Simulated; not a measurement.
**Au: single points about a listed cell**

Aim: see how energy, forces, stress and gap of Au answer to moves of single atoms, further strains and shifts, swapped elements. Nothing is relaxed unless a step says so.

Program: an electronic-structure code. Level of theory: DFT PBE, scalar-relativistic, plane waves, PAW. These are calculated values, not measurements.

1 further run of the same task is left out (it didn't finish).

### 1 The starting structure

Symmetry: Cmcm, No. 63, orthorhombic system. The conventional cell has a = 2.823 Å, b = 5.112 Å, c = 4.893 Å, α = 90.00°, β = 90.00°, γ = 90.00°. Around Au (site symmetry m2m) lie 12 Au at 2.82 to 2.97 Å.

Structure file:

```xyz
2
Lattice="1.4113 -2.5559 0.0000 1.4113 2.5559 0.0000 0.0000 0.0000 4.8932" Properties=species:S:1:pos:R:3 pbc="T T T"
Au    1.4113   -0.8451    1.2233
Au    1.4113    0.8451    3.6699
```

The structure comes from the Materials Project (structure only).

### 2 One atom moved

What differs from the listed cell: atom 1 (Au) moved by 0.09 Å.

Contents of input.yaml:

```yaml
crystal:
  lattice:
    - [1.411309965, -2.555933025, 0.0]
    - [1.411309965, 2.555933025, 0.0]
    - [0.0, 0.0, 4.89316961]
  atoms:
    - { symbol: Au, position: [0.6339410286, 0.31534722, 0.259202624] }
    - { symbol: Au, position: [0.33467203, 0.66532797, 0.75] }
basis:
  ecutwfc: 420
kpoints:
  mp_grid: { grid: [14, 14, 8] }
hamiltonian:
  xc: pbe
scf:
  occupations: { method: gaussian, width: 0.1 }
output:
  forces: true
  stress: true
  eigenvalues: true
  populations: true
```

Command:

```console
$ dft run input.yaml --threads 1 --pin off --max-ram 1331MiB --backend cpu --events-out ev --progress --plain --runs-dir out
```

Log (excerpt; [...] marks lines left out):

```text
Warning: RAYON_NUM_THREADS=1 ignored (pool sized by the plan → 1); use --threads N
[...]
Pseudopotentials: kind: paw
Pseudopotential: Au, paw, valence charge 19, recommended cutoff 420 eV (normal), Au.paw
Functional definition: PBE
[...]
Crystal: 2 atoms, lattice volume = 35.301 Å³
Basis set: ecut = 420 eV, 693 PW (Γ), exchange–correlation on 40×40×72 points (8 copies of the dense FFT grid, shifted against one another)
Bands: 23, of which v1, the nominal top of the filled ones, is band 19 counted from 1 (18 counted from 0)
Symmetry: 2 space group operations
Space group: P-1 (ITA 2), of the structure as read, at distance tolerance 3.3e-5 Å
k-points: 788 of 1568
[...]
SCF iter   1: F=—  HF=-26298.619709 eV  |F-HF|=—  |Δ(HF+E_count)|=         —  Δρ=2.24e-3  dr2=4.89e-4  ethr=1.77e-3  ⟨swp⟩=4.5  Hψ=67177  notcnv=0
[...]
SCF iter   6: F=-26298.621421 eV  HF=-26298.621421 eV  |F-HF|=4.73e-11  |Δ(HF+E_count)|=   1.33e-9  Δρ=8.67e-7  dr2=1.73e-10  ethr=1.40e-11  ⟨swp⟩=2.6  Hψ=52161  notcnv=0
[...]
SCF converged after 6 iterations
Free energy (F): -26298.621421 eV
[...]
E sigma→0 (E₀):  -26298.619792 eV
Entropy (-TS):   -0.003257 eV (-1.629 meV/atom)
Fermi energy:    19.665164 eV
[...]
--- Forces (eV/Å), atoms counted from 1 ---
  atom   1  Au     0.02535057     0.00559513    -0.30899665
  atom   2  Au    -0.02535057    -0.00559513     0.30899665
[...]
--- Stress (GPa, compression-positive) ---
        4.246991       0.122119      -0.119675
        0.122119       3.270048      -0.036113
       -0.119675      -0.036113       2.462376
  P = ⅓ Tr σ = 3.3265 GPa (33.265 kbar)
--- Band table (eV; the first three rows and the last of 788) ---
  k-point 0: bands = ["-85.6389", "-85.6308", "-37.1646", "-37.0319", "-37.0166", "-37.0089", "-36.9954", "-36.9930", "10.1795", "12.5545", "14.9031", "14.9714", "15.3463", "15.5720", "15.8047", "16.1158", "16.4488", "17.4275", "17.6279", "18.6332", "22.0843", "34.1413", "35.1725"]
[...]
--- Löwdin populations: 2 sites ---
  site symbol       q [e]
     0     Au     18.8435
     1     Au     18.8435
  spilling = 0.008236 (of n_electrons = 38.000000)
```

Wall time 26 s (1 thread of an x86-64 CPU, shared host); peak memory 0.72 GiB.

By site:

```
atom  Löwdin electrons
 Au1             18.84
 Au2             18.84
```

The Löwdin counts miss 0.31 of the 38 electrons, which the atomic orbitals do not span, so they are no charges.

### 3 Variant: symmetry.detect false

input.yaml, as its differences from that of step 2:

```diff
@@ -8,2 +8,3 @@
     - { symbol: Au, position: [0.33467203, 0.66532797, 0.75] }
+  symmetry: { detect: false }
 basis:
@@ -18,4 +19,3 @@
   forces: true
+  eigenvalues: true
   stress: true
-  eigenvalues: true
-  populations: true
```

Command:

```console
$ dft run input.yaml --threads 1 --pin off --max-ram 1331MiB --backend cpu --events-out ev --progress --plain --runs-dir out
```

Log (excerpt; [...] marks lines left out):

```text
Warning: RAYON_NUM_THREADS=1 ignored (pool sized by the plan → 1); use --threads N
[...]
Pseudopotentials: kind: paw
Pseudopotential: Au, paw, valence charge 19, recommended cutoff 420 eV (normal), Au.paw
Functional definition: PBE
[...]
Crystal: 2 atoms, lattice volume = 35.301 Å³
Basis set: ecut = 420 eV, 693 PW (Γ), exchange–correlation on 40×40×72 points (8 copies of the dense FFT grid, shifted against one another)
Bands: 23, of which v1, the nominal top of the filled ones, is band 19 counted from 1 (18 counted from 0)
Symmetry: 1 space group operations
k-points: 788 of 1568 (time reversal used)
[...]
SCF iter   1: F=—  HF=-26298.619706 eV  |F-HF|=—  |Δ(HF+E_count)|=         —  Δρ=2.24e-3  dr2=4.89e-4  ethr=1.77e-3  ⟨swp⟩=4.5  Hψ=67148  notcnv=0
[...]
SCF iter   6: F=-26298.621421 eV  HF=-26298.621421 eV  |F-HF|=4.00e-11  |Δ(HF+E_count)|=   1.34e-9  Δρ=8.39e-7  dr2=1.64e-10  ethr=1.40e-11  ⟨swp⟩=2.6  Hψ=51912  notcnv=0
[...]
SCF converged after 6 iterations
Free energy (F): -26298.621421 eV
[...]
E sigma→0 (E₀):  -26298.619792 eV
Entropy (-TS):   -0.003257 eV (-1.629 meV/atom)
Fermi energy:    19.665164 eV
[...]
--- Forces (eV/Å), atoms counted from 1 ---
  atom   1  Au     0.02535064     0.00559507    -0.30899672
  atom   2  Au    -0.02535064    -0.00559505     0.30899668
[...]
--- Stress (GPa, compression-positive) ---
        4.246989       0.122119      -0.119675
        0.122119       3.270048      -0.036113
       -0.119675      -0.036113       2.462372
  P = ⅓ Tr σ = 3.3265 GPa (33.265 kbar)
--- Band table (eV; the first three rows and the last of 788) ---
  k-point 0: bands = ["-85.6389", "-85.6308", "-37.1646", "-37.0319", "-37.0166", "-37.0089", "-36.9954", "-36.9930", "10.1795", "12.5545", "14.9031", "14.9714", "15.3463", "15.5720", "15.8047", "16.1158", "16.4488", "17.4275", "17.6279", "18.6332", "22.0843", "34.1413", "35.1725"]
[...]
```

Wall time 35 s (1 thread of an x86-64 CPU, shared host); peak memory 0.85 GiB.

```
    run     ending  energy change  pressure (GPa)  gap (eV)  force (eV/Å)  cycles  time
 step 2  converged              0             3.3      0.00          0.31       6  26 s
variant  converged   0.0 meV/atom             3.3      0.00          0.31       6  35 s
```

Energy and cycle count are those of the reference, so the change (use of symmetry) left the result and the number of cycles as they were.

### 4 A change within a subgroup

The change: strain xx, yy, zz, yz, xz, xy = -1.7, -2.2, -0.5, +0.2, +0.0, +0.0 %; atoms moved by 0.06 Å root mean square, at most 0.06 Å.

Contents of input.yaml:

```yaml
crystal:
  lattice:
    - [1.3866967192, -2.4994469051, -0.0043450861]
    - [1.3866967192, 2.4994469051, 0.0043450861]
    - [0.0, 0.0083183883, 4.869829191]
  atoms:
    - { symbol: Au, position: [0.6751891845, 0.3248108155, 0.2433497247] }
    - { symbol: Au, position: [0.3248108155, 0.6751891845, 0.7566502753] }
basis:
  ecutwfc: 420
kpoints:
  mp_grid: { grid: [16, 16, 10] }
hamiltonian:
  xc: pbe
scf:
  occupations: { method: gaussian, width: 0.1 }
output:
  forces: true
  stress: true
  eigenvalues: true
  populations: true
```

Command:

```console
$ dft run input.yaml --threads 1 --pin off --max-ram 1331MiB --backend cpu --events-out ev --progress --plain --runs-dir out
```

Log (excerpt; [...] marks lines left out):

```text
Warning: RAYON_NUM_THREADS=1 ignored (pool sized by the plan → 1); use --threads N
[...]
Pseudopotentials: kind: paw
Pseudopotential: Au, paw, valence charge 19, recommended cutoff 420 eV (normal), Au.paw
Functional definition: PBE
[...]
Crystal: 2 atoms, lattice volume = 33.757 Å³
Basis set: ecut = 420 eV, 677 PW (Γ), exchange–correlation on 40×40×72 points (8 copies of the dense FFT grid, shifted against one another)
Bands: 23, of which v1, the nominal top of the filled ones, is band 19 counted from 1 (18 counted from 0)
Symmetry: 4 space group operations
Space group: C2/m (ITA 12), of the structure as read, at distance tolerance 3.2e-5 Å
k-points: 690 of 2560
[...]
SCF iter   1: F=—  HF=-26298.535185 eV  |F-HF|=—  |Δ(HF+E_count)|=         —  Δρ=2.16e-3  dr2=4.01e-4  ethr=1.77e-3  ⟨swp⟩=4.4  Hψ=58815  notcnv=0
[...]
SCF iter   6: F=-26298.536965 eV  HF=-26298.536965 eV  |F-HF|=4.37e-11  |Δ(HF+E_count)|=   1.78e-9  Δρ=1.79e-6  dr2=7.93e-10  ethr=3.18e-11  ⟨swp⟩=2.3  Hψ=48663  notcnv=0
[...]
SCF converged after 6 iterations
Free energy (F): -26298.536965 eV
[...]
E sigma→0 (E₀):  -26298.535575 eV
Entropy (-TS):   -0.002782 eV (-1.391 meV/atom)
Fermi energy:    20.922000 eV
[...]
--- Forces (eV/Å), atoms counted from 1 ---
  atom   1  Au     0.00000000     0.06573556     0.54954865
  atom   2  Au     0.00000000    -0.06573556    -0.54954865
[...]
--- Stress (GPa, compression-positive) ---
       14.867829       0.000000       0.000000
        0.000000      11.235805       0.310232
        0.000000       0.310232       9.473327
  P = ⅓ Tr σ = 11.8590 GPa (118.590 kbar)
--- Band table (eV; the first three rows and the last of 690) ---
[... band rows left out ...]
[...]
--- Löwdin populations: 2 sites ---
  site symbol       q [e]
     0     Au     18.8355
     1     Au     18.8355
  spilling = 0.008659 (of n_electrons = 38.000000)
```

It took 23 s on 1 thread of an x86-64 CPU, shared host; peak memory 0.65 GiB.

Per atom:

```
atom  Löwdin electrons
 Au1             18.84
 Au2             18.84
```

The Löwdin counts miss 0.33 of the 38 electrons, which the atomic orbitals do not span, so they are no charges.

### 5 A change within a subgroup

The change: strain xx, yy, zz, yz, xz, xy = +4.4, -6.5, -2.6, -0.3, +0.0, +0.0 %; atoms moved by 0.15 Å root mean square, at most 0.15 Å.

Contents of input.yaml:

```yaml
crystal:
  lattice:
    - [1.4737745441, -2.3888005645, 0.0070288158]
    - [1.4737745441, 2.3888005645, -0.0070288158]
    - [0.0, -0.0134562164, 4.7655068149]
  atoms:
    - { symbol: Au, position: [0.665195027, 0.334804973, 0.280654662] }
    - { symbol: Au, position: [0.334804973, 0.665195027, 0.719345338] }
basis:
  ecutwfc: 420
kpoints:
  mp_grid: { grid: [14, 14, 8] }
hamiltonian:
  xc: pbe
scf:
  occupations: { method: gaussian, width: 0.1 }
output:
  forces: true
  stress: true
  eigenvalues: true
```

Command:

```console
$ dft run input.yaml --threads 1 --pin off --max-ram 1331MiB --backend cpu --events-out ev --progress --plain --runs-dir out
```

Log (excerpt; [...] marks lines left out):

```text
Warning: RAYON_NUM_THREADS=1 ignored (pool sized by the plan → 1); use --threads N
[...]
Pseudopotentials: kind: paw
Pseudopotential: Au, paw, valence charge 19, recommended cutoff 420 eV (normal), Au.paw
Functional definition: PBE
[...]
Crystal: 2 atoms, lattice volume = 33.554 Å³
Basis set: ecut = 420 eV, 661 PW (Γ), exchange–correlation on 40×40×64 points (8 copies of the dense FFT grid, shifted against one another)
Bands: 23, of which v1, the nominal top of the filled ones, is band 19 counted from 1 (18 counted from 0)
Symmetry: 4 space group operations
Space group: C2/m (ITA 12), of the structure as read, at distance tolerance 3.2e-5 Å
k-points: 429 of 1568
[...]
SCF iter   1: F=—  HF=-26298.097737 eV  |F-HF|=—  |Δ(HF+E_count)|=         —  Δρ=2.64e-3  dr2=7.18e-4  ethr=1.77e-3  ⟨swp⟩=4.4  Hψ=36942  notcnv=0
[...]
SCF iter   6: F=-26298.099474 eV  HF=-26298.099474 eV  |F-HF|=5.78e-10  |Δ(HF+E_count)|=   7.69e-9  Δρ=2.74e-6  dr2=2.32e-9  ethr=9.37e-11  ⟨swp⟩=2.5  Hψ=34588  notcnv=0
[...]
SCF converged after 6 iterations
Free energy (F): -26298.099474 eV
[...]
E sigma→0 (E₀):  -26298.097209 eV
Entropy (-TS):   -0.004531 eV (-2.266 meV/atom)
Fermi energy:    21.153435 eV
[...]
--- Forces (eV/Å), atoms counted from 1 ---
  atom   1  Au     0.00000000    -0.25581355    -3.24555836
  atom   2  Au     0.00000000     0.25581355     3.24555836
[...]
--- Stress (GPa, compression-positive) ---
       17.906969       0.000000       0.000000
        0.000000      21.183735       2.450708
        0.000000       2.450708      26.133273
  P = ⅓ Tr σ = 21.7413 GPa (217.413 kbar)
--- Band table (eV; the first three rows and the last of 429) ---
  k-point 0: bands = ["-84.4643", "-84.4416", "-36.0842", "-35.8640", "-35.8429", "-35.8042", "-35.7920", "-35.7782", "10.9183", "13.3435", "15.7489", "16.0177", "16.2587", "16.6442", "16.6550", "17.4423", "17.7090", "18.8873", "19.1272", "20.0972", "23.5459", "35.3218", "37.7077"]
[...]
```

It took 11 s on 1 thread of an x86-64 CPU, shared host; peak memory 0.55 GiB.

(Part 1 of 2 ends here.)
